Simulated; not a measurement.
# ZnH2SO5: the cell at several levels of theory, part 2 of 2

Plane waves. Earlier steps stand in the parts before.

## 3. r2SCAN: cell and atoms

It starts from the cell of step 2.

input.yaml reads:

```yaml
crystal:
  lattice:
    - [3.4196138106, -3.9528563273, -0.0046655725]
    - [3.4196138106, 3.9528563273, -0.0046655725]
    - [-3.2410610455, 0.0, 6.9218938137]
  atoms:
    - { symbol: Zn, position: [0.0, 0.5, 0.5] }
    - { symbol: Zn, position: [0.5, 0.0, 0.0] }
    - { symbol: H, position: [0.3637439564, 0.4536894696, 0.7917537249] }
    - { symbol: H, position: [0.5463105304, 0.6362560436, 0.7082462751] }
    - { symbol: H, position: [0.6362560436, 0.5463105304, 0.2082462751] }
    - { symbol: H, position: [0.4536894696, 0.3637439564, 0.2917537249] }
    - { symbol: S, position: [0.9148690686, 0.0851309314, 0.75] }
    - { symbol: S, position: [0.0851309314, 0.9148690686, 0.25] }
    - { symbol: O, position: [0.7892637593, 0.1739344678, 0.9016241941] }
    - { symbol: O, position: [0.8260655322, 0.2107362407, 0.5983758059] }
    - { symbol: O, position: [0.2107362407, 0.8260655322, 0.0983758059] }
    - { symbol: O, position: [0.1739344678, 0.7892637593, 0.4016241941] }
    - { symbol: O, position: [0.8274153433, 0.7762956719, 0.6623643662] }
    - { symbol: O, position: [0.2237043281, 0.1725846567, 0.8376356338] }
    - { symbol: O, position: [0.1725846567, 0.2237043281, 0.3376356338] }
    - { symbol: O, position: [0.7762956719, 0.8274153433, 0.1623643662] }
    - { symbol: O, position: [0.3811809431, 0.6188190569, 0.75] }
    - { symbol: O, position: [0.6188190569, 0.3811809431, 0.25] }
kpoints:
  mp_grid: { grid: [6, 6, 4] }
hamiltonian:
  xc: r2scan
scf:
  occupations: { method: fermi_dirac, width: 0.02 }
relax:
  f_tol: 0.005
  cell: {}
```

Standard output:

```text
Engine: dft, x86_64-unknown-linux-gnu
Pseudopotentials: kind: paw
Pseudopotential: Zn, paw, valence charge 12, recommended cutoff 500 eV (meta_gga), Zn.paw
Pseudopotential: H, paw, valence charge 1, recommended cutoff 500 eV (meta_gga), H.paw
Pseudopotential: S, paw, valence charge 6, recommended cutoff 500 eV (meta_gga), S.paw
Pseudopotential: O, paw, valence charge 6, recommended cutoff 500 eV (meta_gga), O.paw
Functional definition: r2SCAN
  parameter k0 = 0.174
  parameter k1 = 0.065
  parameter a1 = 4.9479
  exchange = r2scan_x(k0 = k0, k1 = k1, a1 = a1)
  correlation = r2scan_c
Crystal: 18 atoms, lattice volume = 187.010 Å³
Basis set: ecut = 500 eV, 4763 PW (Γ), exchange–correlation on 160×160×240 points (64 copies of the dense FFT grid, shifted against one another)
Bands: 68, of which v1, the nominal top of the filled ones, is band 50 counted from 1 (49 counted from 0)
Symmetry: 4 space group operations
Space group: C2/c (ITA 15), of the structure as read, at distance tolerance 5.7e-5 Å
k-points: 47 of 144
Non-local potential: Zn, projectors of the file, l = 0: 2, l = 1: 2, l = 2: 3, l = 3: 1
Non-local potential: H, projectors of the file, l = 0: 2, l = 1: 1
Non-local potential: S, projectors of the file, l = 0: 2, l = 1: 2, l = 2: 2
Non-local potential: O, projectors of the file, l = 0: 2, l = 1: 2, l = 2: 1
PAW form: soft (Blöchl's): semilocal exchange-correlation on the pseudo side does not see the compensation charge
PAW frozen core: Zn, regenerated for the run's functional (the file was generated under x = pbe(κ = 0.804, μ = 0.2195149727645171), c = pbe(β = 0.06672455060314922))
PAW frozen core: S, regenerated for the run's functional (the file was generated under x = pbe(κ = 0.804, μ = 0.2195149727645171), c = pbe(β = 0.06672455060314922))
PAW frozen core: O, regenerated for the run's functional (the file was generated under x = pbe(κ = 0.804, μ = 0.2195149727645171), c = pbe(β = 0.06672455060314922))
PAW one-centre angular grid: Zn, 590 points (default); XC on 261 of its mesh's 2673 points in the sphere
PAW one-centre angular grid: H, 302 points (default); XC on 160 Gauss nodes
PAW one-centre angular grid: S, 302 points (default); XC on 160 Gauss nodes
PAW one-centre angular grid: O, 302 points (default); XC on 160 Gauss nodes
Initial density: superposition of atomic densities (neutral atoms: chi_scale 0, normalization atom), corrected by the library's trained network
Initial wavefunctions: pseudopotential atomic-orbital guess
Functional: x = r2scan, c = r2scan; τ floored in thin density (d = 2e-4 eV/Å³)
SCF iter   1: F=—  HF=-14212.060570 eV  |F-HF|=—  |Δ(HF+E_count)|=         —  Δρ=1.28e-2  dr2=2.35e-1  dr2_τ=1.29e0  ethr=1.77e-3  ⟨swp⟩=6.1  Hψ=14792  notcnv=0  defer=102
preconditioner: auto → Resta (q_TF=auto, 2.458 Å⁻¹)  ε∞=3.4  [insulator: Δε(μ)=4.980 eV  Ē_g=17.569 eV  σ=0.020 eV  W_gap=1.00  n_scr=40 (ndim 8)  ℏωp=27.2 eV  f_vac=0.138  D(μ)=0.00/eV (n_scr^D=0)  ε∞_Penn≈3.4]
SCF iter   2: F=—  HF=-14212.115926 eV  |F-HF|=—  |Δ(HF+E_count)|=   5.54e-2  Δρ=4.68e-3  dr2=1.91e-2  dr2_τ=5.01e-3  ethr=2.35e-4  ⟨swp⟩=3.0  Hψ=6339  notcnv=0  defer=553
SCF iter   3: F=—  HF=-14212.117018 eV  |F-HF|=—  |Δ(HF+E_count)|=   1.09e-3  Δρ=2.98e-3  dr2=6.81e-3  dr2_τ=4.47e-4  ethr=1.91e-5  ⟨swp⟩=2.0  Hψ=4772  notcnv=0  defer=130
automatic band count: iteration 3 solves 59 bands in place of 68: the levels show a gap, and the empty bands left out lie too high to hold charge; the band table lists the bands solved (type scf.n_extra_bands for more)
SCF iter   4: F=—  HF=-14212.115269 eV  |F-HF|=—  |Δ(HF+E_count)|=   1.75e-3  Δρ=5.11e-4  dr2=4.74e-4  dr2_τ=8.59e-5  ethr=6.81e-6  ⟨swp⟩=2.0  Hψ=4401  notcnv=0  defer=130
SCF iter   5: F=—  HF=-14212.115193 eV  |F-HF|=—  |Δ(HF+E_count)|=   7.59e-5  Δρ=1.74e-4  dr2=4.94e-5  dr2_τ=6.65e-6  ethr=4.74e-7  ⟨swp⟩=2.9  Hψ=4711  notcnv=0  defer=130
SCF iter   6: F=—  HF=-14212.115103 eV  |F-HF|=—  |Δ(HF+E_count)|=   8.97e-5  Δρ=5.92e-5  dr2=8.06e-6  dr2_τ=6.63e-7  ethr=4.94e-8  ⟨swp⟩=2.6  Hψ=5808  notcnv=0  defer=130
SCF iter   7: F=—  HF=-14212.115105 eV  |F-HF|=—  |Δ(HF+E_count)|=   2.05e-6  Δρ=3.32e-5  dr2=1.80e-6  dr2_τ=2.52e-7  ethr=8.06e-9  ⟨swp⟩=2.1  Hψ=4923  notcnv=0  defer=130
SCF iter   8: F=—  HF=-14212.115105 eV  |F-HF|=—  |Δ(HF+E_count)|=   8.12e-8  Δρ=8.10e-6  dr2=1.39e-7  dr2_τ=1.06e-8  ethr=1.80e-9  ⟨swp⟩=2.0  Hψ=4712  notcnv=0  defer=130
SCF iter   9: F=-14212.115105 eV  HF=-14212.115105 eV  |F-HF|=1.57e-9  |Δ(HF+E_count)|=   7.24e-8  Δρ=4.08e-6  dr2=2.54e-8  dr2_τ=2.92e-9  ethr=1.00e-10  ⟨swp⟩=5.0  Hψ=10662  notcnv=0
SCF 1 converged in 9 iterations: F = -14212.115105 eV  dr2 = 2.54e-8
relax step   1: F+E_penalty+E_count = -14212.11510532 eV  Δ(F+E_penalty+E_count) = +0.000e0 eV  max|allowed force component| = 5.455e-1 eV/Å  Δτ_max = 0.0000 Å  P = -5.800 GPa  Ω = 187.010 Å³  (9 SCF iters, dr2 threshold 1.00e-7 eV, accepted)
[... from here on, the SCF cycles and remarks between the steps are left out ...]
relax step   2: F+E_penalty+E_count = -14212.23763232 eV  Δ(F+E_penalty+E_count) = -1.225e-1 eV  max|allowed force component| = 3.833e-1 eV/Å  Δτ_max = 0.0207 Å  P = -2.796 GPa  Ω = 180.991 Å³  energy of the carried Pulay correction = +4.077e-3 eV  (7 SCF iters, dr2 threshold 1.80e-6 eV, accepted)
relax step   3: F+E_penalty+E_count = -14212.27443151 eV  Δ(F+E_penalty+E_count) = -3.680e-2 eV  max|allowed force component| = 3.176e-2 eV/Å  Δτ_max = 0.0174 Å  P = +0.310 GPa  Ω = 176.451 Å³  energy of the carried Pulay correction = +7.243e-3 eV  (7 SCF iters, dr2 threshold 1.80e-6 eV, accepted)
relax step   4: F+E_penalty+E_count = -14212.27526861 eV  Δ(F+E_penalty+E_count) = -8.371e-4 eV  max|allowed force component| = 2.436e-2 eV/Å  Δτ_max = 0.0036 Å  P = +0.045 GPa  Ω = 176.945 Å³  energy of the carried Pulay correction = +6.894e-3 eV  (5 SCF iters, dr2 threshold 4.13e-7 eV, accepted)
relax step   5: F+E_penalty+E_count = -14212.27599756 eV  Δ(F+E_penalty+E_count) = -7.290e-4 eV  max|allowed force component| = 1.628e-2 eV/Å  Δτ_max = 0.0075 Å  P = -0.079 GPa  Ω = 177.189 Å³  energy of the carried Pulay correction = +6.723e-3 eV  (8 SCF iters, dr2 threshold 3.71e-8 eV, accepted)
relax step   6: F+E_penalty+E_count = -14212.27581552 eV  Δ(F+E_penalty+E_count) = +1.820e-4 eV  max|allowed force component| = 1.203e-1 eV/Å  Δτ_max = 0.0144 Å  P = -0.027 GPa  Ω = 176.849 Å³  energy of the carried Pulay correction = +6.962e-3 eV  (8 SCF iters, dr2 threshold 3.14e-8 eV, rejected (line search))
relax step   7: F+E_penalty+E_count = -14212.27638296 eV  Δ(F+E_penalty+E_count) = -3.854e-4 eV  max|allowed force component| = 8.579e-3 eV/Å  Δτ_max = 0.0076 Å  P = -0.021 GPa  Ω = 177.125 Å³  energy of the carried Pulay correction = +6.768e-3 eV  (10 SCF iters, accepted)
relax step   8: F+E_penalty+E_count = -14212.27639919 eV  Δ(F+E_penalty+E_count) = -1.624e-5 eV  max|allowed force component| = 5.032e-3 eV/Å  Δτ_max = 0.0016 Å  P = +0.011 GPa  Ω = 177.096 Å³  energy of the carried Pulay correction = +6.788e-3 eV  (7 SCF iters, dr2 threshold 4.60e-9 eV, rejected (line search))
relax step   9: F+E_penalty+E_count = -14212.27641533 eV  Δ(F+E_penalty+E_count) = -3.238e-5 eV  max|allowed force component| = 7.148e-3 eV/Å  Δτ_max = 0.0008 Å  P = -0.011 GPa  Ω = 177.098 Å³  energy of the carried Pulay correction = +6.787e-3 eV  (9 SCF iters, accepted)
relax step  10: F+E_penalty+E_count = -14212.27643354 eV  Δ(F+E_penalty+E_count) = -1.820e-5 eV  max|allowed force component| = 2.303e-3 eV/Å  Δτ_max = 0.0004 Å  P = +0.004 GPa  Ω = 177.075 Å³  energy of the carried Pulay correction = +6.803e-3 eV  (6 SCF iters, dr2 threshold 3.19e-9 eV, accepted)
relax step  11: F+E_penalty+E_count = -14212.26914766 eV  Δ(F+E_penalty+E_count) = +7.286e-3 eV  max|allowed force component| = 2.700e-3 eV/Å  Δτ_max = 0.0000 Å  P = +0.027 GPa  Ω = 177.075 Å³  stress off target by 3.28e-2 GPa  SCF on the basis re-selected at this cell (its energy is not comparable with the rows above)  (6 SCF iters)
basis re-selected at this cell: Δ(F+E_penalty+E_count) = +7.286e-3 eV, ΔP = +0.023 GPa vs the last step (what re-selecting the basis moved, of the pressure what is left beyond the Pulay correction that the steps carried, after the strain that the cell walked since its last selection, with what the two solves' SCF thresholds leave and, on support functions, any second-order correction that the steps lacked; it is no measure of the basis error at this ecutwfc). This SCF's stress stands 3.28e-2 GPa from its target on what of the cell is left free (relax.cell.stress_tol is 5.00e-2 GPa) and its largest allowed force component is 2.70e-3 eV/Å (relax.f_tol is 5.00e-3 eV/Å): within both
SCF converged after 6 iterations
Free energy (F): -14212.269148 eV
Harris-Foulkes:  -14212.269148 eV  (|F-HF|=7.28e-12)
Internal energy: -14212.269148 eV  (E = F + TS)
E sigma→0 (E₀):  -14212.269148 eV
Fermi energy:    5.985466 eV
--- Per-component energies (eV) ---
  E_band       = -410.033111
  E_kinetic    = 2328.892199
  E_local      = -8708.796839  (includes V_loc(G=0)·N_el)
  E_nonlocal   = 1789.547608
  E_hartree    = 3369.723125
  E_xc         = -1197.575673
  E_vxc        = -1405.898714  (∫ρ·V_xc dr)
  E_paw        = -6545.851346  (= ΣΔE_a)
  E_vpaw       = -1242.746648  (= ΣTr[D̂ρ^β])
  E_aug_tail   = 0.008804  (compensation charges beyond the density's cutoff)
  E_vtau       = 89.514585  (kinetic-family band-sum trace: ∫τ·v_τ [+ j·A + Jᵃ·Aᵃ] dr)
  E_ewald      = -5247.312847
  E_core_change = -0.904180  (= ΣΔE_core)
  E_smearing   = -0.000000  (= −TS)
  E_closure    = -0.000000  (closes the sum)
  Σ components = -14212.269148   (vs F -14212.269148, Δ=0.00e0)
--- Forces (eV/Å), atoms counted from 1 ---
  atom   1  Zn    -0.00000000     0.00000000     0.00000000
  atom   2  Zn     0.00000000     0.00000000     0.00000000
  atom   3  H     -0.00206989    -0.00156158     0.00013997
  atom   4  H      0.00206989    -0.00156158    -0.00013997
  atom   5  H      0.00206989     0.00156158    -0.00013997
  atom   6  H     -0.00206989     0.00156158     0.00013997
  atom   7  S     -0.00000000    -0.00240544    -0.00000000
  atom   8  S      0.00000000     0.00240544     0.00000000
  atom   9  O     -0.00018802     0.00082501     0.00070664
  atom  10  O      0.00018802     0.00082501    -0.00070664
  atom  11  O      0.00018802    -0.00082501    -0.00070664
  atom  12  O     -0.00018802    -0.00082501     0.00070664
  atom  13  O      0.00009175     0.00030395    -0.00000143
  atom  14  O     -0.00009175     0.00030395     0.00000143
  atom  15  O     -0.00009175    -0.00030395     0.00000143
  atom  16  O      0.00009175    -0.00030395    -0.00000143
  atom  17  O     -0.00000000     0.00270037     0.00000000
  atom  18  O      0.00000000    -0.00270037    -0.00000000
  max |Σ_I F_I| component: 4.34e-19 eV/Å
--- Stress (GPa, compression-positive) ---
        0.032819       0.000000      -0.000425
        0.000000       0.022625       0.000000
       -0.000423       0.000000       0.024664
  P = ⅓ Tr σ = 0.0267 GPa (0.267 kbar)
--- Band table (eV; the first three rows and the last of 47) ---
  k-point 0: bands = ["-20.8713", "-20.7250", "-17.6632", "-17.6166", "-16.6404", "-16.6079", "-16.5674", "-16.5075", "-16.4650", "-16.4186", "-6.6867", "-6.1539", "-4.9875", "-4.6082", "-4.2703", "-3.7857", "-3.6827", "-3.2783", "-2.9998", "-2.9872", "-2.3391", "-1.9062", "-1.7467", "-1.3958", "-1.3324", "-0.8903", "-0.8089", "-0.7474", "-0.6366", "-0.4305", "-0.2351", "-0.1902", "-0.1541", "0.0739", "0.0962", "0.3026", "0.7954", "0.8538", "1.0987", "1.2540", "1.3101", "1.4400", "1.9150", "2.1804", "2.2521", "2.6249", "2.7716", "2.8987", "3.1327", "3.3583", "8.6054", "10.8102", "12.0874", "12.1356", "12.3931", "12.5454", "13.1364", "13.1364", "13.2109", "13.6016", "14.3689", "14.9971", "15.1099", "15.3447", "15.4303", "15.5000", "15.7991", "15.8251"]
[... 3 lines left out ...]
--- Relaxed structure (10 steps of the walk, 8 accepted, 1 SCFs on fresh bases) ---
  F+E_penalty+E_count = -14212.26914766 eV   max|allowed force component| = 2.700e-3 eV/Å   (the final SCF, on the basis selected at the relaxed cell)
  cell:  # Å, volume = 177.0748 Å³
    - [3.4109833431097583, -3.8560292084517434, -0.01875635657614765]
    - [3.4109833431097583, 3.8560292084517434, -0.018756356576147697]
    - [-3.2616388158747154, -3.83111357060583e-17, 6.749355797210055]
  atoms:
    - { symbol: Zn, position: [-2.7755575615628914e-17, 0.5, 0.49999999999999994] }
    - { symbol: Zn, position: [0.49999999999999994, -4.206704429243757e-17, 0.0] }
    - { symbol: H, position: [0.37073354333782754, 0.4537597021957649, 0.7944294608029049] }
    - { symbol: H, position: [0.5462402978042348, 0.6292664566621722, 0.7055705391970949] }
    - { symbol: H, position: [0.6292664566621722, 0.5462402978042349, 0.2055705391970948] }
    - { symbol: H, position: [0.453759702195765, 0.37073354333782765, 0.29442946080290505] }
    - { symbol: S, position: [0.9102428130228883, 0.08975718697711127, 0.7499999999999999] }
    - { symbol: S, position: [0.08975718697711127, 0.9102428130228885, 0.24999999999999997] }
    - { symbol: O, position: [0.7836536613106391, 0.18052271679302018, 0.903183035679218] }
    - { symbol: O, position: [0.8194772832069797, 0.21634633868936082, 0.5968169643207819] }
    - { symbol: O, position: [0.21634633868936082, 0.8194772832069797, 0.096816964320782] }
    - { symbol: O, position: [0.18052271679302012, 0.7836536613106391, 0.4031830356792179] }
    - { symbol: O, position: [0.8252857921697554, 0.7797229734240915, 0.6590837771689001] }
    - { symbol: O, position: [0.22027702657590836, 0.17471420783024438, 0.8409162228310998] }
    - { symbol: O, position: [0.17471420783024433, 0.2202770265759083, 0.34091622283109985] }
    - { symbol: O, position: [0.7797229734240916, 0.8252857921697554, 0.15908377716890018] }
    - { symbol: O, position: [0.3837205550657144, 0.6162794449342857, 0.7499999999999999] }
    - { symbol: O, position: [0.6162794449342855, 0.38372055506571434, 0.24999999999999997] }
```

It took 38 s on 1 × NVIDIA H100 80GB HBM3 with 4 threads of AMD EPYC 7R13 (Zen 3), shared host; peak host memory 1.3 GiB.

Step by step:

```tsv
step	energy change (meV/atom)	largest force (eV/Å)	pressure (GPa)	volume (Å³/atom)
1	0.0	0.5455	-5.80	10.389
2	-6.8	0.3833	-2.80	10.055
3	-8.9	0.0318	0.31	9.803
4	-8.9	0.0244	0.05	9.830
5	-8.9	0.0163	-0.08	9.844
6*	-8.9	0.1203	-0.03	9.825
7	-9.0	0.0086	-0.02	9.840
8*	-9.0	0.0050	0.01	9.839
9	-9.0	0.0071	-0.01	9.839
10	-9.0	0.0023	0.00	9.837
11	-8.6	0.0027	0.03	9.837
```

A star marks a trial step that the optimiser took back.

Step 11 solves the same cell on a plane-wave basis chosen anew, so the energy can jump there without a move.

The table lists every geometry solved, with passes on a fresh basis, whose energies don't compare exactly with the rows above.

|  | before | after | change |
| --- | --- | --- | --- |
| a (Å) | 6.839 | 6.822 | -0.25 % |
| b (Å) | 7.906 | 7.712 | -2.45 % |
| c (Å) | 7.643 | 7.496 | -1.92 % |
| β (°) | 115.169 | 116.107 | +0.81 % |
| volume (Å³/atom) | 10.389 | 9.837 | -5.31 % |
| shortest distance (Å) | 1.001 | 0.989 | -1.24 % |
| space group | C2/c | C2/c | same |

## 4. The cells side by side

What follows sums up all 2 parts.

```
 level  a (Å)  b (Å)  c (Å)    β (°)  volume (Å³/atom)  space group  SCF geometries
   PBE  6.839  7.906  7.643  115.169            10.389         C2/c              15
r2SCAN  6.822  7.712  7.496  116.107             9.837         C2/c              11
```

In words: From the start to the first minimum the volume moved by +1.1 %. r2SCAN gives the smallest cell and PBE the largest; they differ by 5.6 % in volume, a mean of 1.8 % in length.
